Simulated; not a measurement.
**SiO2: Mo on a Si site**

What does Mo on a Si site do to the electrons of SiO2? The defect is relaxed in a supercell and its densities are compared with the perfect crystal's.

Computed with an electronic-structure code (DFT PBE, scalar-relativistic, plane waves, PAW, unless a step's input says otherwise).

## 1. The starting structure

It takes space group P4_32_12 (No. 96, tetragonal). Conventional cell: a = 4.933 Å, b = 4.933 Å, c = 6.465 Å, α = 90.00°, β = 90.00°, γ = 90.00°. Si (site symmetry 2) has 4 O at 1.62 Å as nearest neighbours. O (site symmetry 1) has 2 Si at 1.62 Å as nearest neighbours.

Coordinates:

```cif
data_structure
_symmetry_space_group_name_H-M 'P4_32_12'
_symmetry_Int_Tables_number 96
_cell_length_a 4.9329
_cell_length_b 4.9329
_cell_length_c 6.4645
_cell_angle_alpha 90.000
_cell_angle_beta 90.000
_cell_angle_gamma 90.000
_cell_volume 157.30
loop_
_atom_site_label
_atom_site_type_symbol
_atom_site_symmetry_multiplicity
_atom_site_Wyckoff_symbol
_atom_site_fract_x
_atom_site_fract_y
_atom_site_fract_z
_atom_site_occupancy
Si1 Si 4 a 0.31771 0.31771 0.00000 1
O1 O 8 b 0.76834 0.86457 0.30193 1
```

The runs take a perfect supercell of 48 atoms; the defect goes to fractional position (0.659, 0.159, 0.318).

## 2. The perfect supercell

Contents of input.yaml:

```yaml
crystal:
  lattice:
    - [-4.9329, 4.9329, 6.4645]
    - [4.9329, -4.9329, 6.4645]
    - [4.9329, 4.9329, -6.4645]
  atoms:
    - { symbol: Si, position: [0.658853, 0.158852, 0.317705] }
    - { symbol: Si, position: [0.158852, 0.658853, 0.317705] }
    - { symbol: Si, position: [0.158852, 0.158852, 0.817705] }
    - { symbol: Si, position: [0.658853, 0.658853, 0.817705] }
    - { symbol: Si, position: [0.783853, 0.466148, 0.0] }
    - { symbol: Si, position: [0.283852, 0.966147, 0.0] }
    - { symbol: Si, position: [0.283852, 0.466148, 0.5] }
    - { symbol: Si, position: [0.783853, 0.966147, 0.5] }
    - { symbol: Si, position: [0.091148, 0.091148, 0.182295] }
    - { symbol: Si, position: [0.591148, 0.591148, 0.182295] }
    - { symbol: Si, position: [0.591148, 0.091148, 0.682295] }
    - { symbol: Si, position: [0.091148, 0.591148, 0.682295] }
    - { symbol: Si, position: [0.716147, 0.033853, 0.0] }
    - { symbol: Si, position: [0.216148, 0.533853, 0.0] }
    - { symbol: Si, position: [0.216148, 0.033853, 0.5] }
    - { symbol: Si, position: [0.716147, 0.533853, 0.5] }
    - { symbol: O, position: [0.08325, 0.035135, 0.316455] }
    - { symbol: O, position: [0.58325, 0.535135, 0.316455] }
    - { symbol: O, position: [0.58325, 0.035135, 0.816455] }
    - { symbol: O, position: [0.08325, 0.535135, 0.816455] }
    - { symbol: O, position: [0.660135, 0.34368, 0.451885] }
    - { symbol: O, position: [0.160135, 0.84368, 0.451885] }
    - { symbol: O, position: [0.160135, 0.34368, 0.951885] }
    - { symbol: O, position: [0.660135, 0.84368, 0.951885] }
    - { symbol: O, position: [0.46868, 0.016795, 0.183545] }
    - { symbol: O, position: [0.96868, 0.516795, 0.183545] }
    - { symbol: O, position: [0.96868, 0.016795, 0.683545] }
    - { symbol: O, position: [0.46868, 0.516795, 0.683545] }
    - { symbol: O, position: [0.641795, 0.45825, 0.048115] }
    - { symbol: O, position: [0.141795, 0.95825, 0.048115] }
    - { symbol: O, position: [0.141795, 0.45825, 0.548115] }
    - { symbol: O, position: [0.641795, 0.95825, 0.548115] }
    - { symbol: O, position: [0.79175, 0.108205, 0.451885] }
    - { symbol: O, position: [0.29175, 0.608205, 0.451885] }
    - { symbol: O, position: [0.29175, 0.108205, 0.951885] }
    - { symbol: O, position: [0.79175, 0.608205, 0.951885] }
    - { symbol: O, position: [0.714865, 0.16675, 0.183545] }
    - { symbol: O, position: [0.214865, 0.66675, 0.183545] }
    - { symbol: O, position: [0.214865, 0.16675, 0.683545] }
    - { symbol: O, position: [0.714865, 0.66675, 0.683545] }
    - { symbol: O, position: [0.90632, 0.089865, 0.048115] }
    - { symbol: O, position: [0.40632, 0.589865, 0.048115] }
    - { symbol: O, position: [0.40632, 0.089865, 0.548115] }
    - { symbol: O, position: [0.90632, 0.589865, 0.548115] }
    - { symbol: O, position: [0.233205, 0.28132, 0.316455] }
    - { symbol: O, position: [0.733205, 0.78132, 0.316455] }
    - { symbol: O, position: [0.733205, 0.28132, 0.816455] }
    - { symbol: O, position: [0.233205, 0.78132, 0.816455] }
basis:
  ecutwfc: 420
  fft_grid_basis: typed
kpoints:
  mp_grid: { grid: [2, 2, 2] }
hamiltonian:
  xc: pbe
  pseudopotentials: { kind: paw }
scf:
  occupations: { method: gaussian, width: 0.05 }
output:
  forces: true
  stress: false
  eigenvalues: true
  bader: false
  write_density: true
  volumetric_format: npy
```

Launch:

```sh
$ dft run input.yaml --threads 4 --pin off --max-ram 10240MiB --backend cpu --events-out ev --progress --plain --runs-dir out
```

The log of the run (excerpt; [...] marks lines left out):

```text
Warning: the atoms were moved onto the symmetric positions of the space group found under crystal.symmetry.tolerance 1.0e-5 (fractional; no operation is sought that the atoms, as they stand in a round, miss by more than twice it, and no atom is moved by as much as it), and the run uses [...]
Warning: RAYON_NUM_THREADS=4 ignored (pool sized by the plan → 4); use --threads N
[...]
Pseudopotentials: kind: paw
Pseudopotential: Si, paw, valence charge 4, recommended cutoff 420 eV (normal), Si.paw
Pseudopotential: O, paw, valence charge 6, recommended cutoff 420 eV (normal), O.paw
Functional definition: PBE
[...]
Crystal: 48 atoms, lattice volume = 629.216 Å³
Basis set: ecut = 420 eV, 12345 PW (Γ), exchange–correlation on 128×128×128 points (8 copies of the dense FFT grid, shifted against one another)
[...]
k-points: 4 of 8
[...]
SCF iter   1: F=—  HF=-28384.418584 eV  |F-HF|=—  |Δ(HF+E_count)|=         —  Δρ=1.17e-3  dr2=2.31e-3  ethr=1.77e-3  ⟨swp⟩=6.0  Hψ=3325  notcnv=0  defer=81
[...]
SCF iter   6: F=-28384.442206 eV  HF=-28384.442206 eV  |F-HF|=5.37e-8  |Δ(HF+E_count)|=   3.35e-6  Δρ=3.65e-6  dr2=6.83e-8  ethr=3.91e-11  ⟨swp⟩=10.8  Hψ=3118  notcnv=0
[...]
SCF converged after 6 iterations
Free energy (F): -28384.442206 eV
[...]
E sigma→0 (E₀):  -28384.442206 eV
Fermi energy:    5.081866 eV
[...]
--- Forces (eV/Å), atoms counted from 1 ---
  atom   1  Si    -0.02399676    -0.02399676     0.00000000
  atom   2  Si    -0.02399676    -0.02399676     0.00000000
  atom   3  Si    -0.02399676    -0.02399676     0.00000000
  atom   4  Si    -0.02399676    -0.02399676     0.00000000
  atom   5  Si     0.02399676    -0.02399676     0.00000000
  atom   6  Si     0.02399676    -0.02399676     0.00000000
  atom   7  Si     0.02399676    -0.02399676     0.00000000
  atom   8  Si     0.02399676    -0.02399676    -0.00000000
[...]
--- Band table (eV) ---
[...]
```

It took 2.7 s on 4 threads of AMD EPYC 9R45 (Zen 5), shared host; peak memory 2.2 GiB.

(Part 1 of 4 ends here.)
